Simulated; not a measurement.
# Co3W: convergence and cost

Aim, for Co3W: see how the level of the exchange-correlation grid moves the results.

Program: an electronic-structure code. Level of theory: DFT r2SCAN, scalar-relativistic, plane waves, PAW. These are calculated values, not measurements.

2 further runs of the same task are left out: 1 that didn't finish, 1 set aside as unsound or not needed. Runs told in other sessions of the task aren't counted.

**1. The starting structure**

It takes space group Pm-3m (No. 221, cubic). Conventional cell: a = 3.567 Å, b = 3.567 Å, c = 3.567 Å, α = 90.00°, β = 90.00°, γ = 90.00°. Around Co (site symmetry 4/mmm) lie 8 Co at 2.52 Å and 4 W at 2.52 Å. Around W (site symmetry m-3m) lie 12 Co at 2.52 Å.

Coordinates:

```xyz
4
Lattice="3.5669 0.0000 0.0000 0.0000 3.5669 0.0000 0.0000 0.0000 3.5669" Properties=species:S:1:pos:R:3 pbc="T T T"
Co    1.7834    1.7834    0.0000
Co    1.7834    0.0000    1.7834
Co    0.0000    1.7834    1.7834
W     0.0000    0.0000    0.0000
```

The structure comes from the Materials Project (structure only); it is used as listed.

**2. The base input**

The input, input.yaml:

```yaml
crystal:
  lattice:
    - [3.5668730067, 0.0, 0.0]
    - [0.0, 3.5668730067, 0.0]
    - [0.0, 0.0, 3.5668730067]
  atoms:
    - { symbol: Co, position: [0.5, 0.5, 0.0], spin: -0.54 }
    - { symbol: Co, position: [0.5, 0.0, 0.5], spin: -0.54 }
    - { symbol: Co, position: [0.0, 0.5, 0.5], spin: -0.54 }
    - { symbol: W, position: [0.0, 0.0, 0.0], spin: 0.21 }
basis:
  ecutwfc: 500
kpoints:
  mp_grid: { grid: [12, 12, 12] }
hamiltonian:
  xc: r2scan
scf:
  occupations: { method: gaussian, width: 0.1 }
output:
  forces: true
  stress: true
  eigenvalues: true
  populations: true
magnetization:
  spin_polarized: true
```

Its results, from an earlier run: -6447.8457 eV/atom at zero smearing, pressure -0.55 GPa, largest force 0.000 eV/Å, no gap on the mesh, site moments Co -0.48 (×3), W +0.18 μB, in 18 SCF cycles and 45 s.

**3. Level of the exchange-correlation grid: 1**

The input, input.yaml:

```yaml
crystal:
  lattice:
    - [3.5668730067, 0.0, 0.0]
    - [0.0, 3.5668730067, 0.0]
    - [0.0, 0.0, 3.5668730067]
  atoms:
    - { symbol: Co, position: [0.5, 0.5, 0.0], spin: -0.53 }
    - { symbol: Co, position: [0.5, 0.0, 0.5], spin: -0.53 }
    - { symbol: Co, position: [0.0, 0.5, 0.5], spin: -0.53 }
    - { symbol: W, position: [0.0, 0.0, 0.0], spin: 0.2 }
basis:
  ecutwfc: 500
  xc_grid: 1
kpoints:
  mp_grid: { grid: [12, 12, 12] }
hamiltonian:
  xc: r2scan
scf:
  occupations: { method: gaussian, width: 0.1 }
output:
  forces: true
  stress: true
  eigenvalues: true
  populations: true
magnetization:
  spin_polarized: true
```

Run with:

```console
$ dft run input.yaml --threads 1 --pin off --max-ram 2560MiB --backend cpu --events-out ev --progress --plain --runs-dir out
```

What it wrote:

```text
Warning: RAYON_NUM_THREADS=1 ignored (pool sized by the plan → 1); use --threads N
Engine: dft, x86_64-unknown-linux-gnu
Pseudopotentials: kind: paw
Pseudopotential: Co, paw, valence charge 17, recommended cutoff 500 eV (meta_gga), Co.paw
Pseudopotential: W, paw, valence charge 14, recommended cutoff 500 eV (meta_gga), W.paw
Functional definition: r2SCAN
  parameter k0 = 0.174
  parameter k1 = 0.065
  parameter a1 = 4.9479
  exchange = r2scan_x(k0 = k0, k1 = k1, a1 = a1)
  correlation = r2scan_c
Crystal: 4 atoms, lattice volume = 45.380 Å³
Basis set: ecut = 500 eV, 1189 PW (Γ)
Bands: 41, of which v1, the nominal top of the filled ones, is band 33 counted from 1 (32 counted from 0)
Symmetry: 48 space group operations
Space group: Pm-3m (ITA 221), of the structure as read, at distance tolerance 3.6e-5 Å
Magnetic group: BNS 221.92 (UNI 1594), of the structure as read, at distance tolerance 3.6e-5 Å
k-points: 84 of 1728
Non-local potential: Co, projectors of the file, l = 0: 3, l = 1: 2, l = 2: 3, l = 3: 1
Non-local potential: W, projectors of the file, l = 0: 3, l = 1: 2, l = 2: 2, l = 3: 1
PAW form: soft (Blöchl's): semilocal exchange-correlation on the pseudo side does not see the compensation charge
PAW frozen core: Co, regenerated for the run's functional (the file was generated under x = pbe(κ = 0.804, μ = 0.2195149727645171), c = pbe(β = 0.06672455060314922))
PAW frozen core: W, regenerated for the run's functional (the file was generated under x = pbe(κ = 0.804, μ = 0.2195149727645171), c = pbe(β = 0.06672455060314922))
PAW one-centre angular grid: Co, 590 points (default); XC on 160 Gauss nodes
PAW one-centre angular grid: W, 590 points (default); XC on 160 Gauss nodes
Initial density: superposition of atomic densities (chi_scale 0.1, normalization cell)
Starting moments: Σ|m| = 1.79 μB on 4 of 4 sites
Initial wavefunctions: pseudopotential atomic-orbital guess
Functional: x = r2scan, c = r2scan; τ floored in thin density (d = 2e-4 eV/Å³)
SCF iter   1: F=—  HF=-25788.974898 eV  |F-HF|=—  |Δ(HF+E_count)|=         —  Δρ=5.92e-2 (↑5.92e-2 ↓5.47e-2)  dr2=3.37e0  dr2_τ=3.19e-2  dr2_m=1.83e-2  M=-1.054 μB ∫|m|=1.660 μB  β_m=1.00  ethr=3.10e-3  ⟨swp⟩=5.6  Hψ=22094  notcnv=0
Mixer restart at iter 1: flushing history
preconditioner: auto → Kerker (q_TF=auto, 2.897 Å⁻¹)  [metal: Δε(μ)=0.011 eV  Ē_g=6.497 eV  σ=0.100 eV  W_gap=0.06  n_scr=18 (ndim 8)  ℏωp=31.7 eV  f_vac=0.000  D(μ)=2.35/eV (n_scr^D=26)]
spin=Collinear: Kerker preconditioning applied to the charge; magnetization (m = ρ↑ − ρ↓) channel mixes plain (no charge-response kernel on spin).
SCF iter   2: F=—  HF=-25788.237462 eV  |F-HF|=—  |Δ(HF+E_count)|=   7.37e-1  Δρ=2.44e-2 (↑2.44e-2 ↓2.13e-2)  dr2=9.98e-1  dr2_τ=2.37e-2  dr2_m=6.87e-3  M=-1.023 μB ∫|m|=1.764 μB  β_m=1.00  ethr=3.10e-3  ⟨swp⟩=2.3  Hψ=11610  notcnv=0  defer=245  κ⁻¹=1.0e0(r=1)
SCF iter   3: F=—  HF=-25789.403759 eV  |F-HF|=—  |Δ(HF+E_count)|=    1.17e0  Δρ=2.04e-2 (↑2.04e-2 ↓2.00e-2)  dr2=9.58e-1  dr2_τ=2.84e-3  dr2_m=1.24e-3  M=-1.005 μB ∫|m|=1.804 μB  β_m=1.00  ethr=1.54e-3  ⟨swp⟩=2.2  Hψ=8171  notcnv=0  defer=248  κ⁻¹=1.7e-2(r=2)
SCF iter   4: F=—  HF=-25790.889517 eV  |F-HF|=—  |Δ(HF+E_count)|=    1.49e0  Δρ=1.46e-2 (↑1.43e-2 ↓1.46e-2)  dr2=6.25e-1  dr2_τ=1.26e-3  dr2_m=3.72e-4  M=-0.979 μB ∫|m|=1.837 μB  β_m=1.00  ethr=1.47e-3  ⟨swp⟩=2.9  Hψ=10647  notcnv=0  defer=247  κ⁻¹=1.0e-2(r=3)
SCF iter   5: F=—  HF=-25791.196616 eV  |F-HF|=—  |Δ(HF+E_count)|=   3.07e-1  Δρ=8.41e-3 (↑8.41e-3 ↓7.91e-3)  dr2=8.80e-2  dr2_τ=2.81e-3  dr2_m=7.71e-4  M=-0.967 μB ∫|m|=1.888 μB  β_m=1.00  ethr=9.62e-4  ⟨swp⟩=3.0  Hψ=13786  notcnv=0  defer=256  κ⁻¹=1.2e-3(r=4)
SCF iter   6: F=—  HF=-25791.350953 eV  |F-HF|=—  |Δ(HF+E_count)|=         —  Δρ=4.81e-3 (↑4.11e-3 ↓4.81e-3)  dr2=1.91e-2  dr2_τ=3.33e-4  dr2_m=3.37e-4  M=-1.005 μB ∫|m|=1.903 μB  β_m=1.00  ethr=1.35e-4  ⟨swp⟩=3.2  Hψ=13471  notcnv=0  defer=256
Mixer restart at iter 6: flushing history
SCF iter   7: F=—  HF=-25791.369029 eV  |F-HF|=—  |Δ(HF+E_count)|=   1.81e-2  Δρ=5.34e-3 (↑5.34e-3 ↓4.49e-3)  dr2=2.95e-2  dr2_τ=3.41e-4  dr2_m=1.11e-4  M=-1.013 μB ∫|m|=1.916 μB  β_m=1.00  ethr=2.94e-5  ⟨swp⟩=1.0  Hψ=6888  notcnv=0  defer=256  κ⁻¹=1.0e0(r=1)
SCF iter   8: F=—  HF=-25791.343039 eV  |F-HF|=—  |Δ(HF+E_count)|=   2.60e-2  Δρ=6.82e-3 (↑6.82e-3 ↓5.73e-3)  dr2=3.93e-2  dr2_τ=4.70e-4  dr2_m=2.14e-4  M=-1.004 μB ∫|m|=1.900 μB  β_m=1.00  ethr=2.94e-5  ⟨swp⟩=1.9  Hψ=7462  notcnv=0  defer=256  κ⁻¹=5.0e-1(r=2)
SCF iter   9: F=—  HF=-25791.385526 eV  |F-HF|=—  |Δ(HF+E_count)|=   4.25e-2  Δρ=2.21e-3 (↑2.21e-3 ↓1.84e-3)  dr2=7.65e-3  dr2_τ=2.06e-5  dr2_m=3.64e-5  M=-1.022 μB ∫|m|=1.934 μB  β_m=1.00  ethr=2.94e-5  ⟨swp⟩=2.0  Hψ=13517  notcnv=0  defer=256  κ⁻¹=4.3e-3(r=3)
SCF iter  10: F=—  HF=-25791.386208 eV  |F-HF|=—  |Δ(HF+E_count)|=   6.81e-4  Δρ=1.13e-3 (↑1.13e-3 ↓8.12e-4)  dr2=1.49e-3  dr2_τ=7.67e-6  dr2_m=1.86e-5  M=-1.023 μB ∫|m|=1.942 μB  β_m=1.00  ethr=1.18e-5  ⟨swp⟩=1.5  Hψ=8128  notcnv=0  defer=252  κ⁻¹=2.2e-3(r=4)
SCF iter  11: F=—  HF=-25791.386847 eV  |F-HF|=—  |Δ(HF+E_count)|=   6.40e-4  Δρ=1.99e-4 (↑1.99e-4 ↓1.23e-4)  dr2=2.30e-5  dr2_τ=3.11e-7  dr2_m=2.15e-6  M=-1.026 μB ∫|m|=1.952 μB  β_m=1.00  ethr=2.29e-6  ⟨swp⟩=2.1  Hψ=9435  notcnv=0  defer=250  κ⁻¹=3.8e-4(r=5)
SCF iter  12: F=—  HF=-25791.386872 eV  |F-HF|=—  |Δ(HF+E_count)|=   2.47e-5  Δρ=8.66e-5 (↑8.41e-5 ↓8.66e-5)  dr2=1.06e-5  dr2_τ=5.28e-8  dr2_m=7.87e-8  M=-1.027 μB ∫|m|=1.955 μB  β_m=1.00  ethr=3.55e-8  ⟨swp⟩=2.0  Hψ=12468  notcnv=0  defer=250  κ⁻¹=5.0e-5(r=6)
SCF iter  13: F=—  HF=-25791.386883 eV  |F-HF|=—  |Δ(HF+E_count)|=   1.05e-5  Δρ=4.05e-5 (↑2.33e-5 ↓4.05e-5)  dr2=1.01e-6  dr2_τ=6.92e-8  dr2_m=8.87e-8  M=-1.028 μB ∫|m|=1.957 μB  β_m=1.00  ethr=1.63e-8  ⟨swp⟩=2.0  Hψ=12349  notcnv=0  defer=250  κ⁻¹=9.9e-6(r=7)
SCF iter  14: F=—  HF=-25791.386884 eV  |F-HF|=—  |Δ(HF+E_count)|=   1.57e-6  Δρ=2.35e-5 (↑2.35e-5 ↓2.12e-5)  dr2=6.34e-7  dr2_τ=8.44e-9  dr2_m=3.77e-9  M=-1.028 μB ∫|m|=1.957 μB  β_m=1.00  ethr=1.56e-9  ⟨swp⟩=2.0  Hψ=12370  notcnv=0  defer=250  κ⁻¹=3.0e-6(r=8)
SCF iter  15: F=—  HF=-25791.386884 eV  |F-HF|=—  |Δ(HF+E_count)|=   2.59e-7  Δρ=1.58e-5 (↑1.58e-5 ↓1.17e-5)  dr2=1.96e-7  dr2_τ=3.17e-9  dr2_m=8.81e-9  M=-1.028 μB ∫|m|=1.957 μB  β_m=1.00  ethr=9.75e-10  ⟨swp⟩=2.0  Hψ=9258  notcnv=0  defer=250  κ⁻¹=1.2e-6(r=8)
SCF iter  16: F=—  HF=-25791.386884 eV  |F-HF|=—  |Δ(HF+E_count)|=   5.02e-8  Δρ=4.94e-6 (↑4.73e-6 ↓4.94e-6)  dr2=1.69e-8  dr2_τ=5.73e-10  dr2_m=4.46e-10  M=-1.028 μB ∫|m|=1.957 μB  β_m=1.00  ethr=3.02e-10  ⟨swp⟩=2.0  Hψ=12369  notcnv=0  defer=250  κ⁻¹=1.5e-7(r=8)
SCF iter  17: F=—  HF=-25791.386884 eV  |F-HF|=—  |Δ(HF+E_count)|=   2.63e-8  Δρ=3.35e-6 (↑3.35e-6 ↓3.34e-6)  dr2=8.44e-9  dr2_τ=3.82e-10  dr2_m=3.77e-10  M=-1.028 μB ∫|m|=1.957 μB  β_m=1.00  ethr=2.59e-11  ⟨swp⟩=2.0  Hψ=9672  notcnv=0  defer=250  κ⁻¹=1.8e-7(r=8)
SCF iter  18: F=-25791.386884 eV  HF=-25791.386884 eV  |F-HF|=1.63e-8  |Δ(HF+E_count)|=   4.91e-8  Δρ=5.37e-6 (↑5.37e-6 ↓2.78e-6)  dr2=2.91e-8  dr2_τ=2.48e-10  dr2_m=1.03e-9  M=-1.028 μB ∫|m|=1.957 μB  ethr=1.30e-11  ⟨swp⟩=8.2  Hψ=26197  notcnv=0
SCF 1 converged in 18 iterations: F = -25791.386884 eV  dr2 = 2.91e-8
this state was not tested for a lower state beside it, because the mixer in use, unlike msr1, does not test its closes by its own steps (another_mixer; see scf.mixing.algorithm and scf.lower_state_search)
SCF converged after 18 iterations
Magnetization: -1.0280 μB (31.9860 up, 33.0140 down)
Absolute magnetization: 1.9582 μB (∫|ρ↑−ρ↓|, with the PAW one-centre terms)
Spin contamination: 0.1049 ħ² per cell (⟨S²⟩ above its minimum at these occupations)
Per-site moments (μB) at R_I (Å): [(-0.4825492626922649, 1.0403910374008882), (-0.48254926269226445, 1.0403910374008882), (-0.48254926269226456, 1.0403910374008882), (0.17941372415212187, 1.0403910374008882)]
Free energy (F): -25791.386884 eV
Harris-Foulkes:  -25791.386884 eV  (|F-HF|=1.63e-8)
Internal energy: -25791.380477 eV  (E = F + TS)
E sigma→0 (E₀):  -25791.383681 eV
Entropy (-TS):   -0.006407 eV (-1.602 meV/atom)
Fermi energy:    21.512711 eV
--- Per-component energies (eV) ---
  E_band       = -777.829026
  E_kinetic    = 1824.371811
  E_local      = -9156.190951  (includes V_loc(G=0)·N_el)
  E_nonlocal   = 1366.860271
  E_hartree    = 3870.663360
  E_xc         = -725.401501
  E_vxc        = -955.157072  (∫ρ·V_xc dr)
  E_paw        = -13164.254722  (= ΣΔE_a)
  E_vpaw       = -1657.131414  (= ΣTr[D̂ρ^β])
  E_aug_tail   = 0.000064  (compensation charges beyond the density's cutoff)
  E_vtau       = 58.077911  (kinetic-family band-sum trace: ∫τ·v_τ [+ j·A + Jᵃ·Aᵃ] dr)
  E_ewald      = -9805.955241
  E_core_change = -1.473567  (= ΣΔE_core)
  E_smearing   = -0.006407  (= −TS)
  E_closure    = -0.000000  (closes the sum)
  Σ components = -25791.386884   (vs F -25791.386884, Δ=0.00e0)
--- Forces (eV/Å), atoms counted from 1 ---
  atom   1  Co     0.00000000    -0.00000000     0.00000000
  atom   2  Co     0.00000000    -0.00000000    -0.00000000
  atom   3  Co     0.00000000     0.00000000    -0.00000000
  atom   4  W     -0.00000000     0.00000000    -0.00000000
  max |Σ_I F_I| component: 1.85e-28 eV/Å
--- Stress (GPa, compression-positive) ---
       -0.514122      -0.000000      -0.000000
       -0.000000      -0.514122       0.000000
        0.000000       0.000000      -0.514122
  P = ⅓ Tr σ = -0.5141 GPa (-5.141 kbar)
--- Band table (eV; the first three rows and the last of 168) ---
  k-point 0 ↑: bands = ["-76.7799", "-76.7324", "-76.7324", "-55.0799", "-38.7303", "-38.7303", "-38.7303", "-38.6586", "-38.6586", "-38.6586", "-38.3941", "-38.3941", "-38.3941", "-18.6748", "-18.6748", "-18.6748", "11.1579", "15.1103", "15.1103", "16.6680", "16.6680", "16.6680", "16.6973", "19.7957", "19.7957", "19.7957", "20.8763", "20.8763", "21.6960", "22.4432", "22.4432", "22.4432", "23.4567", "23.4567", "23.9335", "23.9335", "23.9335", "24.7728", "24.7728", "24.7728", "32.2425"]
  k-point 1 ↑: bands = ["-76.7791", "-76.7331", "-76.7323", "-55.0799", "-38.7287", "-38.7287", "-38.7281", "-38.6592", "-38.6592", "-38.6588", "-38.3964", "-38.3951", "-38.3951", "-18.6808", "-18.6752", "-18.6752", "11.2675", "15.1733", "15.1805", "16.7082", "16.7188", "16.7188", "16.7320", "19.7445", "19.8280", "19.8280", "20.8349", "20.8836", "21.6533", "22.1489", "22.1489", "22.4433", "23.0435", "23.3953", "23.5931", "23.5931", "23.9708", "24.7587", "25.3603", "25.3603", "32.4530"]
  k-point 2 ↑: bands = ["-76.7770", "-76.7351", "-76.7323", "-55.0798", "-38.7239", "-38.7239", "-38.7219", "-38.6610", "-38.6610", "-38.6594", "-38.4028", "-38.3979", "-38.3979", "-18.6971", "-18.6761", "-18.6761", "11.5886", "15.3542", "15.3646", "16.8256", "16.8341", "16.8704", "16.8704", "19.5966", "19.9231", "19.9231", "20.7139", "20.9005", "21.4744", "21.4744", "21.5237", "22.1926", "22.4437", "23.1502", "23.1502", "23.2323", "23.8551", "24.7211", "26.3656", "26.3656", "32.8124"]
  k-point 83 ↓: bands = ["-77.5660", "-77.5660", "-77.5660", "-54.9566", "-39.5495", "-39.4944", "-39.4944", "-39.4944", "-39.3178", "-39.3178", "-39.3178", "-39.3019", "-39.3019", "-18.5687", "-18.5687", "-18.5687", "15.2920", "15.2920", "15.2920", "16.1914", "18.8525", "18.8525", "18.8525", "19.1125", "19.1125", "19.1950", "19.1950", "19.1950", "20.7426", "21.0089", "21.0089", "21.0089", "21.4557", "21.4557", "21.4557", "22.7112", "22.7112", "22.7112", "24.1859", "24.1859", "29.1508"]
--- Löwdin populations: 4 sites ---
  site symbol       q [e]    m [muB]
     0     Co     16.7620    -0.4823
     1     Co     16.7620    -0.4823
     2     Co     16.7620    -0.4823
     3      W     13.9253     0.3029
  spilling = 0.012135 (of n_electrons = 65.000000)
```

Run time: 36 s. Hardware: 1 thread of Intel Xeon 6975P-C (Granite Rapids), shared host; peak memory 0.67 GiB.

Read-out: -6447.8459 eV/atom at zero smearing, pressure -0.51 GPa and no gap on the mesh. Site moments in spheres: Co -0.48 (×3), W +0.18 μB; cell moment -1.03 μB. The log warns that the state wasn't tested for a lower one.

[end of part 1 of 4]
